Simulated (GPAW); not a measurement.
**TaCo: single point with PBEsol**

The system is TaCo.

```
Ta Co
1.0
     3.06840    0.00000    0.00000
     0.00000    3.06840    0.00000
     0.00000    0.00000    3.06840
Ta Co
1 1
Direct
  0.01433 0.00425 0.00856
  0.50656 0.50169 0.48216
```

The cell comes from a database or a generator and needn't be the stable form of this composition.

The cell isn't the ideal one: atoms moved at random, drawn with an rms of 0.05 Å.

```
Program             : GPAW 26.7.0
Task                : single point
Functional          : PBEsol
Potentials or basis : PAW data sets generated in the run's folder for this functional
Cutoff              : 600 eV
Basis               : pw
k mesh              : 9 × 9 × 9
Occupations         : fermi-dirac, width 0.05 eV
Spin                : collinear spin, ferromagnetic start
Starting moments    : [0.0, 2.0] μB
Maxiter             : 150
```

The pressure is -5.5 GPa. The largest force is 0.399 eV/Å. The band gap on the k mesh is none (metal or under the smearing width), the net moment is 1.68 μB per cell and the site moments are Ta +0.23; Co +1.34 μB.

Forces in eV/Å, atoms in the order of the input:
```
Ta  -0.112 -0.037 -0.381
Co   0.112  0.037  0.381
```

Stress tensor (GPa, compression positive):
```
-5.55  0.02  0.15
 0.02 -5.56  0.05
 0.15  0.05 -5.46
```

Levels at points of the mesh, in eV from the Fermi level:
Spin up:
```
           k point  band 10  band 11  band 12  band 13  band 14  band 15
(0.00, 0.00, 0.00)    -2.36    -0.22    -0.16     3.99     3.99     4.02
```
Spin down:
| k point | band 7 | band 8 | band 9 | band 10 | band 11 | band 12 | band 13 | band 14 |
| --- | --- | --- | --- | --- | --- | --- | --- | --- |
| (0.00, 0.00, 0.00) | -4.18 | -1.51 | -1.48 | -1.48 | 1.04 | 1.10 | 4.26 | 4.26 |

Wall time 6.3 min on 1 thread of AMD EPYC 7R43 64-Core Processor (Zen 3), on a shared host, peak memory 0.49 GiB.

Spin-orbit coupling is left out, which matters for the levels of Ta.
